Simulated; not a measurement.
# Cu3Pd: response to strain

Cu3Pd is deformed so: zz strain of +1 %. What stress and forces result, by LAPW, PAW and all-electron datasets made for the crystal?

Program: an electronic-structure code. Level of theory: DFT PBEsol, scalar-relativistic. These are calculated values, not measurements.

## (1) The structure to begin with

It takes space group Pm-3m (No. 221, cubic). The conventional cell has a = 3.722 Å, b = 3.722 Å, c = 3.722 Å, α = 90.00°, β = 90.00°, γ = 90.00°. Around Cu (site symmetry 4/mmm) lie 8 Cu at 2.63 Å and 4 Pd at 2.63 Å. Around Pd (site symmetry m-3m) lie 12 Cu at 2.63 Å.

Structure file:

```
Cu Pd
1.0
     3.72200    0.00000    0.00000
     0.00000    3.72200    0.00000
     0.00000    0.00000    3.72200
Cu Pd
3 1
Cartesian
  0.0000 1.8610 1.8610
  1.8610 0.0000 1.8610
  1.8610 1.8610 0.0000
  0.0000 0.0000 0.0000
```

Atoms are numbered in the order of the input: Cu1, Cu2, Cu3, Pd4.

## (2) The deformed structure

Space group Pm-3m before, P4/mmm after.

## (3) All-electron LAPW

The input, input.yaml:

```yaml
crystal:
  lattice:
    - [3.722, 0.0, 0.0]
    - [0.0, 3.722, 0.0]
    - [0.0, 0.0, 3.75922]
  atoms:
    - { symbol: Cu, position: [0.0, 0.5, 0.5] }
    - { symbol: Cu, position: [0.5, 0.0, 0.5] }
    - { symbol: Cu, position: [0.5, 0.5, 0.0] }
    - { symbol: Pd, position: [0.0, 0.0, 0.0] }
kpoints:
  mp_grid: { grid: [9, 9, 9] }
  band_path:
    path:
      - [0.0, 0.0, 0.0]
      - [0.0, 0.5, 0.0]
      - [0.5, 0.5, 0.0]
      - [0.0, 0.0, 0.0]
      - [0.0, 0.0, 0.5]
      - [0.0, 0.5, 0.5]
      - [0.5, 0.5, 0.5]
      - [0.0, 0.0, 0.5]
      - [0.0, 0.5, 0.0]
    npoints: 5
scf:
  occupations: { method: fermi_dirac, width: 0.05 }
hamiltonian:
  xc: pbesol
  pseudopotentials: { kind: all_electron, lapw: { basis_error: 0.0005 } }
output:
  forces: true
  stress: true
  eigenvalues: true
```

Command:

```sh
> dft run input.yaml --threads 1 --pin off --max-ram 4096MiB --backend cpu --events-out ev --progress --plain --runs-dir out
```

What it wrote (excerpt; [...] marks lines left out):

```text
LAPW: plane waves up to 8.965 Å⁻¹, error target 5.0e-4 eV per atom; small_component_spin mean_spin; Cu in spheres of 1.298 Å, 19 of its electrons in bands, Dirac shells []; Pd in spheres of 1.334 Å, 28 of its electrons in bands, Dirac shells []
[...]
Pseudopotentials: kind: all_electron
Pseudopotential: Cu, LAPW, valence charge 19, Koelling and Harmon's equation, gaussian nucleus
Pseudopotential: Pd, LAPW, valence charge 28, Koelling and Harmon's equation, gaussian nucleus
Functional definition: PBEsol
[...]
Crystal: 4 atoms, lattice volume = 52.078 Å³
Basis set: ecut = 306.24327808066636 eV, 619 PW (Γ), exchange–correlation at level 2
Bands: 51, of which v1, the nominal top of the filled ones, is band 43 counted from 1 (42 counted from 0)
Symmetry: 16 space group operations
Space group: P4/mmm (ITA 123), of the structure as read, at distance tolerance 3.7e-5 Å
k-points: 75 of 729
[...]
SCF iter   1: F=—  HF=-272238.576780 eV  |F-HF|=—  |Δ(HF+E_count)|=         —  Δρ=6.73e-2  dr2=3.03e0  ethr=3.57e-3  ⟨swp⟩=2.0  Hψ=26027  notcnv=0
[...]
the basis was enlarged: its passes take 130.9 KiB over the memory plan, 1 of 1 planned eigensolver slots
[...]
SCF iter  14: F=-272234.464583 eV  HF=-272234.464583 eV  |F-HF|=5.06e-9  |Δ(HF+E_count)|=   4.69e-8  Δρ=1.82e-6  dr2=2.51e-9  ethr=3.49e-11  ⟨swp⟩=2.0  Hψ=11072  notcnv=0
[...]
NSCF: frozen V_eff on 41 k-points
SCF converged after 14 iterations
Free energy (F): -272234.464583 eV
[...]
E sigma→0 (E₀):  -272234.458169 eV
Entropy (-TS):   -0.012828 eV (-3.207 meV/atom)
Fermi energy:    16.893814 eV
[...]
--- Forces (eV/Å), atoms counted from 1 ---
  atom   1  Cu    -0.00000000     0.00000000     0.00000000
  atom   2  Cu     0.00000000    -0.00000000    -0.00000000
  atom   3  Cu     0.00000000    -0.00000000    -0.00000000
  atom   4  Pd    -0.00000000     0.00000000     0.00000000
[...]
--- Stress (GPa, compression-positive) ---
       -9.490654      -0.000000      -0.000000
       -0.000000      -9.490654      -0.000000
       -0.000000      -0.000000      -9.991427
  P = ⅓ Tr σ = -9.6576 GPa (-96.576 kbar)
--- Band table (eV; the first three rows and the last of 75) ---
[...]
```

It took 59 s on 1 thread of Intel Xeon 6975P-C (Granite Rapids), shared host; peak memory 0.87 GiB.

Read from it: pressure -9.66 GPa; no gap.

## (4) PAW with frozen cores

The input, input.yaml:

```yaml
crystal:
  lattice:
    - [3.722, 0.0, 0.0]
    - [0.0, 3.722, 0.0]
    - [0.0, 0.0, 3.75922]
  atoms:
    - { symbol: Cu, position: [0.0, 0.5, 0.5] }
    - { symbol: Cu, position: [0.5, 0.0, 0.5] }
    - { symbol: Cu, position: [0.5, 0.5, 0.0] }
    - { symbol: Pd, position: [0.0, 0.0, 0.0] }
kpoints:
  mp_grid: { grid: [9, 9, 9] }
scf:
  occupations: { method: fermi_dirac, width: 0.05 }
hamiltonian:
  xc: pbesol
  pseudopotentials: { kind: paw }
output:
  forces: true
  stress: true
  eigenvalues: true
  efg: { contact_densities: true }
```

Command:

```sh
> dft run input.yaml --threads 1 --pin off --max-ram 4096MiB --backend cpu --events-out ev --progress --plain --runs-dir out
```

What it wrote (excerpt; [...] marks lines left out):

```text
Pd: output.efg is read without spin–orbit coupling, which moves field gradients at and beside such atoms by some per cent and up to a factor of two; PAW files take it under magnetization.noncollinear and magnetization.spin_orbit
[...]
Pseudopotentials: kind: paw
Pseudopotential: Cu, paw, valence charge 19, recommended cutoff 420 eV (normal)
Pseudopotential: Pd, paw, valence charge 18, recommended cutoff 420 eV (normal)
[... 1 set-up line as earlier in the session ...]
[...]
Crystal: 4 atoms, lattice volume = 52.078 Å³
Basis set: ecut = 420 eV, 1021 PW (Γ), exchange–correlation on 50×50×54 points (8 copies of the dense FFT grid, shifted against one another)
Bands: 45, of which v1, the nominal top of the filled ones, is band 38 counted from 1 (37 counted from 0)
[... 2 set-up lines as earlier in the session ...]
k-points: 75 of 729
[...]
--- Stress (GPa, compression-positive) ---
       -9.484874      -0.000000      -0.000000
       -0.000000      -9.484874      -0.000000
       -0.000000      -0.000000      -9.987027
  P = ⅓ Tr σ = -9.6523 GPa (-96.523 kbar)
--- PAW observables at the nuclei: V_zz in 10²¹ V/m², potentials from the cell's mean, atoms counted from 1 ---
  atom   1  Cu V_zz =    +2.349889   η = 0.0298   by run symmetry: allowed
            electrostatic potential = -3762.309414 V   contact ρ = 147253.283629 e/Å³
  atom   2  Cu V_zz =    +2.349889   η = 0.0298   by run symmetry: allowed
            electrostatic potential = -3762.309414 V   contact ρ = 147253.283629 e/Å³
  atom   3  Cu V_zz =    +2.396303   η = 0.0000   by run symmetry: allowed
            electrostatic potential = -3762.327810 V   contact ρ = 147253.426176 e/Å³
  atom   4  Pd V_zz =    +0.022806   η = 0.0000   by run symmetry: allowed
            electrostatic potential = -7250.995408 V   contact ρ = 864349.198951 e/Å³
--- Band table (eV; the first three rows and the last of 75) ---
[...]
```

Wall time 5.6 s (1 thread of Intel Xeon 6975P-C (Granite Rapids), shared host); peak memory 0.52 GiB.

Result: pressure -9.65 GPa; no gap; Vzz Cu1 2.35 (η = 0.03), Cu3 2.40 (η = 0.00), Pd4 0.02 (η = 0.00) (10²¹ V/m²).

## (5) Datasets made for this crystal

Changes to input.yaml since step 4:

```diff
@@ -16,3 +16,3 @@
   xc: pbesol
-  pseudopotentials: { kind: paw }
+  pseudopotentials: { kind: all_electron, datasets: crystal }
 output:
```

Command:

```sh
> dft run input.yaml --threads 1 --pin off --max-ram 4096MiB --backend cpu --events-out ev --progress --plain --runs-dir out
```

What it wrote (excerpt; [...] marks lines left out):

```text
[...]
Pd: output.efg is read without spin–orbit coupling, which moves field gradients at and beside such atoms by some per cent and up to a factor of two; PAW files take it under magnetization.noncollinear and magnetization.spin_orbit
[...]
[... 1 set-up line as earlier in the session ...]
Pseudopotential: Cu, paw, valence charge 19, recommended cutoff 280 eV (normal), Koelling and Harmon's equation, gaussian nucleus
Pseudopotential: Pd, paw, valence charge 18, recommended cutoff 280 eV (normal), Koelling and Harmon's equation, gaussian nucleus
[... 1 set-up line as earlier in the session ...]
[...]
Crystal: 4 atoms, lattice volume = 52.078 Å³
Basis set: ecut = 280 eV, 539 PW (Γ), exchange–correlation on 48×48×48 points (8 copies of the dense FFT grid, shifted against one another)
Bands: 26, of which v1, the nominal top of the filled ones, is band 22 counted from 1 (21 counted from 0)
[...]
       -0.000000      -9.491005      -0.000000
       -0.000000      -0.000000      -9.991613
  P = ⅓ Tr σ = -9.6579 GPa (-96.579 kbar)
  It holds what live shells' own plane waves past their cutoff add
--- PAW observables at the nuclei: V_zz in 10²¹ V/m², potentials from the cell's mean, atoms counted from 1 ---
  atom   1  Cu V_zz =    +2.388231   η = 0.0302   by run symmetry: allowed
            electrostatic potential = -3760.826883 V   contact ρ = 147323.658041 e/Å³
  atom   2  Cu V_zz =    +2.388231   η = 0.0302   by run symmetry: allowed
            electrostatic potential = -3760.826883 V   contact ρ = 147323.658041 e/Å³
  atom   3  Cu V_zz =    +2.437164   η = 0.0000   by run symmetry: allowed
            electrostatic potential = -3760.842300 V   contact ρ = 147323.801537 e/Å³
  atom   4  Pd V_zz =    +0.023048   η = 0.0000   by run symmetry: allowed
            electrostatic potential = -7249.185264 V   contact ρ = 864350.791837 e/Å³
--- Band table (eV; the first three rows and the last of 75) ---
[... band rows left out ...]
[...]
```

It took 21 s on 1 thread of Intel Xeon 6975P-C (Granite Rapids), shared host; peak memory 0.88 GiB.

This run gives: pressure -9.66 GPa; no gap; Vzz Cu1 2.39 (η = 0.03), Cu3 2.44 (η = 0.00), Pd4 0.02 (η = 0.00) (10²¹ V/m²).

## (6) Side by side

Stress (GPa, compression positive):

```tsv
method	xx	yy	zz	yz	xz	xy
LAPW	-9.49	-9.49	-9.99	0.00	0.00	0.00
PAW	-9.48	-9.48	-9.99	0.00	0.00	0.00
crystal datasets	-9.49	-9.49	-9.99	0.00	0.00	0.00
```

| method | pressure (GPa) | Vzz Cu1 (10²¹ V/m²) | Vzz Cu3 (10²¹ V/m²) | Vzz Pd4 (10²¹ V/m²) | SCF cycles, by the record's count |
| --- | --- | --- | --- | --- | --- |
| LAPW | -9.66 | – | – | – | 14 |
| PAW | -9.65 | 2.35 | 2.40 | 0.02 | 7 |
| crystal datasets | -9.66 | 2.39 | 2.44 | 0.02 | 14 |

## (7) What came out

```
                                 quantity                                              value
                                 pressure  LAPW -9.66, PAW -9.65, crystal datasets -9.66 GPa
largest shear or deviatoric stress (LAPW)                                           0.33 GPa
```

The largest part of the stress beyond the pressure is 0.33 GPa in size, in the zz component; the atoms are carried along and not relaxed. No run of the undeformed cell stands beside it, so pressure and stress hold what the given cell had before the change, as far as its symmetry allows. PAW: stress within 0.01 GPa of LAPW. Crystal datasets: stress within 0.01 GPa of LAPW.
